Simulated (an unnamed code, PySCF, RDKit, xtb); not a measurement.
# LiBr: a search for the lowest isomer, part 2 of 2

Task: start from the formula LiBr, draw up candidate structures, narrow them down in stages, and characterise the one that lies lowest at 298.15 K.

xtb, the unnamed code and PySCF; isolated molecules. Earlier steps stand in the parts before.

## (15) The cation at the same geometry (PBE0/def2-TZVPD)

File input.yaml:

```yaml
crystal:
  periodic: [false, false, false]
  atoms:
    - {symbol: Br, position_ang: [0.000000, 0.000000, -1.085778]}
    - {symbol: Li, position_ang: [0.000000, 0.000000, 1.085778]}
basis:
  gaussian:
    orbitals: def2-TZVPD
total_charge: 1
magnetization:
  spin_polarized: true
  initial_magnetization: 1
hamiltonian:
  xc: {name: PBE0}
```

Run with:

```console
dft run input.yaml --threads 1 --pin off --max-ram 2610MiB --events-out events.jsonl --progress --plain --runs-dir runs
```

Output:

```text
Warning: RAYON_NUM_THREADS=1 ignored (pool sized by the plan → 1); use --threads N
Functional definition: PBE0
  name "PBE0"
  parameter a = 0.25
  parameter kappa = 0.804
  parameter beta = 0.06672455060314922
  exchange = (1 - a)*pbe_x(kappa = kappa, mu = beta*pi^2/3) + a*exact_x
  correlation = pbe_c(beta = beta)
547 factors; integrals over basis functions are off by at most 1.0e-3 eV
mean field evaluation 1: about -70233.5893 eV, gradient 1.7e1 eV
mean field evaluation 2: about -70234.4296 eV, gradient 1.6e1 eV
mean field evaluation 4: about -70234.9985 eV, gradient 1.6e-1 eV
mean field evaluation 8: about -70235.0067 eV, gradient 1.4e-3 eV
mean field evaluation 16: about -70234.9998 eV, gradient 9.3e-1 eV
mean field -70235.00668159 eV, -2581.0888885509 hartree, gradient 4.7e-5 eV, S^2 0.753217; 1 other end points of the search recorded, 0 dependent functions left out
reference -70235.00670312 eV, -2581.0888893421 hartree; 19, 18 occupied and 55, 56 virtual orbitals, 547 factors
Total energy: -70235.00670312 eV, -2581.0888893421 hartree
```

Wall time 2.3 s (1 thread of Arm Neoverse V1, shared host).

Difference from the parent: 9.43 eV.

## (16) The anion at the same geometry (PBE0/def2-TZVPD)

File input.yaml:

```yaml
basis:
  gaussian: {orbitals: def2-TZVPD}
crystal:
  periodic: [false, false, false]
  atoms:
    - symbol: Br
      position_ang: [0.000000, 0.000000, -1.085778]
    - symbol: Li
      position_ang: [0.000000, 0.000000, 1.085778]
total_charge: -1
magnetization: {spin_polarized: true, initial_magnetization: 1}
hamiltonian: {xc: {name: PBE0}}
scf: {lower_state_search: "off"}
```

Run with:

```console
dft run input.yaml --threads 1 --pin off --max-ram 2610MiB --events-out events.jsonl --progress --plain --runs-dir runs
```

Output, cut to the lines that bear on the results:

```text
Warning: RAYON_NUM_THREADS=1 ignored (pool sized by the plan → 1); use --threads N
Functional definition: PBE0
  name "PBE0"
[...]
547 factors; integrals over basis functions are off by at most 1.0e-3 eV
[...]
mean field -70245.08616000 eV, -2581.4593025505 hartree, gradient 2.3e-6 eV, S^2 0.750143; 0 other end points of the search recorded, 0 dependent functions left out
reference -70245.08619382 eV, -2581.4593037935 hartree; 20, 19 occupied and 54, 55 virtual orbitals, 547 factors
Total energy: -70245.08619382 eV, -2581.4593037935 hartree
Checks for a lower state left out: stability, starts, cluster_reference, orbital_swaps, neighbouring_geometries, increment
```

It took 1.6 s on 1 thread of Arm Neoverse V1, shared host.

Parent less the species with the added electron: 0.65 eV.

## (17) The triplet at the same geometry (PBE0/def2-TZVPD)

File input.yaml:

```yaml
crystal:
  periodic: [false, false, false]
  atoms:
    - {symbol: Br, position_ang: [0.000000, 0.000000, -1.085778]}
    - {symbol: Li, position_ang: [0.000000, 0.000000, 1.085778]}
basis:
  gaussian:
    orbitals: def2-TZVPD
magnetization:
  spin_polarized: true
  initial_magnetization: 2
hamiltonian:
  xc: pbe0
```

Run with:

```console
dft run input.yaml --threads 1 --pin off --max-ram 2610MiB --events-out events.jsonl --progress --plain --runs-dir runs
```

Output:

```text
Warning: RAYON_NUM_THREADS=1 ignored (pool sized by the plan → 1); use --threads N
Functional definition: PBE0
  name "PBE0"
  parameter a = 0.25
  parameter kappa = 0.804
  parameter beta = 0.06672455060314922
  exchange = (1 - a)*pbe_x(kappa = kappa, mu = beta*pi^2/3) + a*exact_x
  correlation = pbe_c(beta = beta)
547 factors; integrals over basis functions are off by at most 1.0e-3 eV
mean field evaluation 1: about -70239.5066 eV, gradient 6.6e0 eV
mean field evaluation 2: about -70239.6621 eV, gradient 4.2e0 eV
mean field evaluation 4: about -70239.7135 eV, gradient 7.3e-1 eV
mean field evaluation 8: about -70239.7289 eV, gradient 5.1e-3 eV
mean field evaluation 16: about -70239.7289 eV, gradient 8.6e-5 eV
mean field -70239.72886449 eV, -2581.2624255717 hartree, gradient 2.0e-5 eV, S^2 2.003140; 1 other end points of the search recorded, 0 dependent functions left out
reference -70239.72889429 eV, -2581.2624266668 hartree; 20, 18 occupied and 54, 56 virtual orbitals, 547 factors
Total energy: -70239.72889429 eV, -2581.2624266668 hartree
```

Wall time 3.9 s (1 thread of Arm Neoverse V1, shared host).

It lies 4.71 eV above the singlet.

## (18) Stability of the closed-shell solution (PBE0/def2-SVP)

File geometry.xyz:

```xyz
2

Br     0.000000     0.000000    -1.085778
Li     0.000000     0.000000     1.085778
```

File input.py:

```python
from pyscf import gto, dft

molecule = gto.Mole()
molecule.atom = 'geometry.xyz'
molecule.verbose = 3
molecule.max_memory = 1860
molecule.basis = 'def2-svp'
molecule.build()

mf = dft.RKS(molecule, xc='pbe0')
mf = mf.density_fit(auxbasis='def2-universal-jkfit')
mf.max_cycle = 100
mf.grids.level = 3
mf.kernel()
if not mf.converged:
    mf = mf.newton().run(mf.mo_coeff, mf.mo_occ)

energy = mf.e_tot
print('E = %.10f Eh' % energy)
mo_i, mo_e, stable_i, stable_e = mf.stability(internal=True, external=True, return_status=True)
print('stable: internal', stable_i, 'external', stable_e)
```

Run with:

```console
OMP_NUM_THREADS=1 python input.py
```

Output:

```text
converged SCF energy = -2581.11555552166
E = -2581.1155555217 Eh
<class 'pyscf.df.df_jk.DFRKS'> wavefunction is stable in the internal stability analysis
<class 'pyscf.df.df_jk.DFRKS'> wavefunction is stable in the real -> complex stability analysis
<class 'pyscf.df.df_jk.DFRKS'> wavefunction is stable in the RHF/RKS -> UHF/UKS stability analysis
stable: internal True external True
```

## (19) What came out

The summary covers parts 1 to 2.

```
                                                    quantity                                                                  value
                                      lowest structure found                                                 [Li][Br], singlet, C∞v
                                                      funnel  3 starts, 1 minima at GFN2-xTB, 2 screening runs, 2 relaxed, 1 ranked
harmonic wavenumbers, lowest and highest (PBE0-D4/def2-TZVP)                                                       570 and 570 cm⁻¹
                         rotational constants, same geometry                                                            0.5598 cm⁻¹
                             dipole moment (PBE0/def2-TZVPD)                                                                 7.16 D
                               HOMO energy (PBE0/def2-TZVPD)                                                               -6.81 eV
                               LUMO energy (PBE0/def2-TZVPD)                                                               -1.45 eV
                             HOMO–LUMO gap (PBE0/def2-TZVPD)                                                                5.36 eV
                       lowest excitation (TD-PBE0/def2-SVPD)                                                    4.32 eV (f = 0.026)
         lowest triplet excitation, same level, Tamm-Dancoff                                                                4.24 eV
                                  vertical ionisation energy                                                                9.43 eV
                                  vertical electron affinity                                                                0.65 eV
                               vertical triplet less singlet                                                               +4.71 eV
```

In words: The lowest structure found is `[Li][Br]`. Measured dipole moment: 7.2262 D (Liu, Meijer, Perez-Rios, Phys. Chem. Chem. Phys. 22 (2020) 24191); the calculated dipole moment, 7.16 D, differs by -0.07 D. Two atoms have one connectivity; only another electronic state could lie lower.
